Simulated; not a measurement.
# CH₅ClSSi: single points with varied inputs, part 2 of 2

Gaussian basis; the settings change from run to run. The steps go on from the part before.

## 9. B97M-V/def2-TZVPD

Options: relativity set to none.

File in.yaml:

```yaml
crystal:
  periodic: [false, false, false]
  atoms:
    - {symbol: S, position_ang: [-0.949831, 2.082954, -0.367874]}
    - {symbol: Si, position_ang: [0.322389, 0.570304, 0.450396]}
    - {symbol: C, position_ang: [-0.214035, -1.143307, -0.107344]}
    - {symbol: Cl, position_ang: [0.887674, -2.336554, 0.638001]}
    - {symbol: H, position_ang: [-0.472059, 1.961422, -1.617972]}
    - {symbol: H, position_ang: [0.166338, 0.679474, 1.918816]}
    - {symbol: H, position_ang: [1.732410, 0.781053, 0.044494]}
    - {symbol: H, position_ang: [-0.154981, -1.266143, -1.189143]}
    - {symbol: H, position_ang: [-1.229506, -1.375403, 0.213528]}
basis:
  gaussian: {orbitals: def2-TZVPD}
hamiltonian: {xc: {name: B97M-V}, pseudopotentials: {relativity: none}}
output: {forces: true}
```

The run is started by

```console
$ dft run in.yaml --threads 2 --pin off --events-out ev --progress --plain --max-ram 4352MiB
```

The program printed:

```text
Functional definition: B97M-V
  name "B97M-V"
  cite "Mardirossian & Head-Gordon, J. Chem. Phys. 142, 074111 (2015) doi:10.1063/1.4907719"
  cite "Becke, J. Chem. Phys. 107, 8554 (1997) doi:10.1063/1.475007"
  cite "Vydrov & Van Voorhis, J. Chem. Phys. 133, 244103 (2010) doi:10.1063/1.3521275"
  # Of w^i u^j: cxij and so on, Table III.
  parameter cx00 = 1.000
  parameter cx01 = 1.308
  parameter cx02 = 1.901
  parameter cx10 = 0.416
  parameter cx11 = 3.070
  parameter css00 = 1.000
  parameter css02 = -1.855
  parameter css10 = -5.668
  parameter css32 = -20.497
  parameter css42 = -20.364
  parameter cos00 = 1.000
  parameter cos01 = 1.573
  parameter cos03 = -6.298
  parameter cos10 = 2.535
  parameter cos32 = -6.427
  parameter b = 6.0
  parameter c = 0.01
  gx(w, u) = cx00 + cx01*u + cx02*u^2 + (cx10 + cx11*u)*w
  gss(w, u) = css00 + css02*u^2 + css10*w + (css32*w^3 + css42*w^4)*u^2
  gos(w, u) = cos00 + cos01*u + cos03*u^3 + cos10*w + cos32*w^3*u^2
  exchange = spin_sum(e_x_unif_s*gx(b97_w, b97_u_x))
  correlation = spin_sum(e_c_pw_mod_same_spin*gss(b97_w, b97_u_same))
      + integral(e_c_pw_mod_opposite_spin*gos(b97_w_opposite, b97_u_opposite)) + vv10(b, c)
1277 factors; their error is unknown
mean field evaluation 1: about -32343.6072 eV, gradient 4.5e1 eV
mean field evaluation 2: about -32337.1569 eV, gradient 6.4e1 eV
mean field evaluation 4: about -32348.4997 eV, gradient 2.8e0 eV
mean field evaluation 8: about -32348.5315 eV, gradient 5.4e-2 eV
mean field evaluation 16: about -32348.5060 eV, gradient 1.5e-4 eV
mean field -32348.50595830 eV, -1188.7856673625 hartree, gradient 1.4e-5 eV, S^2 0.000000; 0 other end points of the search recorded, 0 dependent functions left out
the calculation of the forces begins
reference -32348.50606346 eV, -1188.7856712273 hartree; 29, 29 occupied and 188, 188 virtual orbitals, 1277 factors
Total energy: -32348.50606346 eV, -1188.7856712273 hartree
Atom 0 at    -0.949831     2.082954    -0.367874 Å, force     0.050314    -0.041318    -0.039444 eV/Å
Atom 1 at     0.322389     0.570304     0.450396 Å, force    -0.053180     0.001171    -0.037458 eV/Å
Atom 2 at    -0.214035    -1.143307    -0.107344 Å, force    -0.133160     0.101824    -0.091466 eV/Å
Atom 3 at     0.887674    -2.336554     0.638001 Å, force     0.050768    -0.082093     0.033294 eV/Å
Atom 4 at    -0.472059     1.961422    -1.617972 Å, force    -0.021860     0.003907     0.060948 eV/Å
Atom 5 at     0.166338     0.679474     1.918816 Å, force     0.018858    -0.008727    -0.046233 eV/Å
Atom 6 at     1.732410     0.781053     0.044494 Å, force    -0.034016    -0.014828     0.026084 eV/Å
Atom 7 at    -0.154981    -1.266143    -1.189143 Å, force    -0.031444     0.012222     0.164857 eV/Å
Atom 8 at    -1.229506    -1.375403     0.213528 Å, force     0.153720     0.027842    -0.070582 eV/Å
Dipole moment:    -0.121178     0.057045    -0.273341 e Å
```

Wall time 9.5 s (2 threads of Intel Xeon Platinum 8488C, shared host); peak memory 0.4 GiB.

Largest force 0.191 eV/Å, dipole 1.46 D.

## 10. wB97M-V/cc-pVTZ

Set apart from the defaults: unrestricted orbitals, atoms shaken by 0.08 Å, the search for lower states set to full.

File in.yaml:

```yaml
crystal:
  periodic: [false, false, false]
  atoms:
    - {symbol: S, position_ang: [-0.887229, 1.953430, -0.358066]}
    - {symbol: Si, position_ang: [0.294853, 0.494651, 0.468467]}
    - {symbol: C, position_ang: [-0.279979, -1.195897, -0.118912]}
    - {symbol: Cl, position_ang: [0.853748, -2.302535, 0.510160]}
    - {symbol: H, position_ang: [-0.429442, 1.915987, -1.638000]}
    - {symbol: H, position_ang: [0.131086, 0.620797, 2.008645]}
    - {symbol: H, position_ang: [1.752174, 0.825119, -0.075756]}
    - {symbol: H, position_ang: [-0.108724, -1.254905, -1.307548]}
    - {symbol: H, position_ang: [-1.213208, -1.370639, 0.042899]}
basis:
  gaussian: {orbitals: cc-pVTZ}
magnetization: {spin_polarized: true, initial_magnetization: 0}
hamiltonian: {xc: {name: wB97M-V}}
scf: {lower_state_search: full}
```

The command is unchanged.

The program printed:

```text
Functional definition: wB97M-V
  name "wB97M-V"
  cite "Mardirossian & Head-Gordon, J. Chem. Phys. 144, 214110 (2016) doi:10.1063/1.4952647"
  cite "Becke, J. Chem. Phys. 107, 8554 (1997) doi:10.1063/1.475007"
  cite "Vydrov & Van Voorhis, J. Chem. Phys. 133, 244103 (2010) doi:10.1063/1.3521275"
  # Of w^i u^j: cxij and so on, Table III.
  parameter omega = 0.3/bohr
  parameter cx = 0.15
  parameter cx01 = 1.007
  parameter cx10 = 0.259
  parameter css00 = 0.443
  parameter css04 = -1.437
  parameter css10 = -4.535
  parameter css20 = -3.390
  parameter css43 = 4.278
  parameter cos00 = 1.000
  parameter cos10 = 1.358
  parameter cos20 = 2.924
  parameter cos21 = -8.812
  parameter cos60 = -1.390
  parameter cos61 = 9.142
  parameter b = 6.0
  parameter c = 0.01
  gx(w, u) = 1 - cx + cx01*u + cx10*w
  gss(w, u) = css00 + css04*u^4 + css10*w + css20*w^2 + css43*w^4*u^3
  gos(w, u) = cos00 + cos10*w + (cos20 + cos21*u)*w^2 + (cos60 + cos61*u)*w^6
  exchange = spin_sum(e_x_unif_sr(omega)*gx(b97_w, b97_u_x)) + cx*exact_x_sr(omega) + exact_x_lr(omega)
  correlation = spin_sum(e_c_pw_mod_same_spin*gss(b97_w, b97_u_same))
      + integral(e_c_pw_mod_opposite_spin*gos(b97_w_opposite, b97_u_opposite)) + vv10(b, c)
1299 factors; their error is unknown
282 factors; integrals over basis functions are off by at most 1.4e-5 eV
mean field evaluation 1: about -32351.5727 eV, gradient 1.9e1 eV
mean field evaluation 2: about -32352.4646 eV, gradient 1.3e1 eV
mean field evaluation 4: about -32353.2641 eV, gradient 6.1e-1 eV
mean field evaluation 8: about -32353.3229 eV, gradient 2.0e-1 eV
mean field evaluation 16: about -32353.3230 eV, gradient 5.2e-5 eV
mean field -32353.32301532 eV, -1188.9626909429 hartree, gradient 5.2e-5 eV, S^2 0.000000; 0 other end points of the search recorded, 0 dependent functions left out
reference -32353.32306144 eV, -1188.9626926380 hartree; 29, 29 occupied and 173, 173 virtual orbitals, 1299 factors
Total energy: -32353.32306144 eV, -1188.9626926380 hartree
```

Run time: 14 s. Hardware: 2 threads of Intel Xeon Platinum 8488C, shared host; peak memory 0.99 GiB.

⟨S²⟩ 0.000.

## 11. The runs in one table

```tsv
level	charge	multiplicity	geometry	functions	energy (eV)	time
PBE-QIDH/x2c-TZVPPall	0	1	shaken	227	-32417.077	14 s
r2SCANh/def2-mTZVPP	1	2	shaken	125	-32343.285	8 s
RPA/aug-cc-pVTZ	0	1	shaken	311	-32307.881	69 s
wB97/def2-mTZVP	0	1	relaxed	100	-32354.990	3.6 s
revPBE/ANO-RCC-VTZP	0	1	relaxed	202	-32436.976	6.5 s
MP2/def2-TZVPD	1	2	relaxed	217	-32311.699	55 s
r2SCAN0/cc-pVTZ	0	1	relaxed	202	-32353.597	6.5 s
B97M-V/def2-TZVPD	0	1	relaxed	217	-32348.506	9.5 s
wB97M-V/cc-pVTZ	0	1	shaken	202	-32353.323	14 s
```

## 12. Results

The summary covers parts 1 to 2.

| quantity | value |
| --- | --- |
| runs | 9 |
| quickest | wB97/def2-mTZVP, 3.6 s |
| slowest | RPA/aug-cc-pVTZ, 69 s |
| spread of total energies, same state and geometry | 88.5 eV |
| dipole, same state and geometry | 1.28 to 1.47 D |

What this shows: RPA/aug-cc-pVTZ took 19 times as long as wB97/def2-mTZVP. The jobs differ in tasks and options as well as level. The totals spread over 88 eV; they can't be compared across methods or bases. Some of these runs are scalar-relativistic and others not, which shifts the totals of all-electron atoms past neon by eV; core potentials, where a basis has them, take the core out of the total altogether. At the PBE0-D4/def2-TZVP geometry and in the same state, runs without warnings or point charges leave forces up to 0.56 eV/Å (revPBE/ANO-RCC-VTZP), against 16.4 eV/Å where the atoms were moved. At that geometry and state the dipole changes by 15 % between the lowest and highest value.
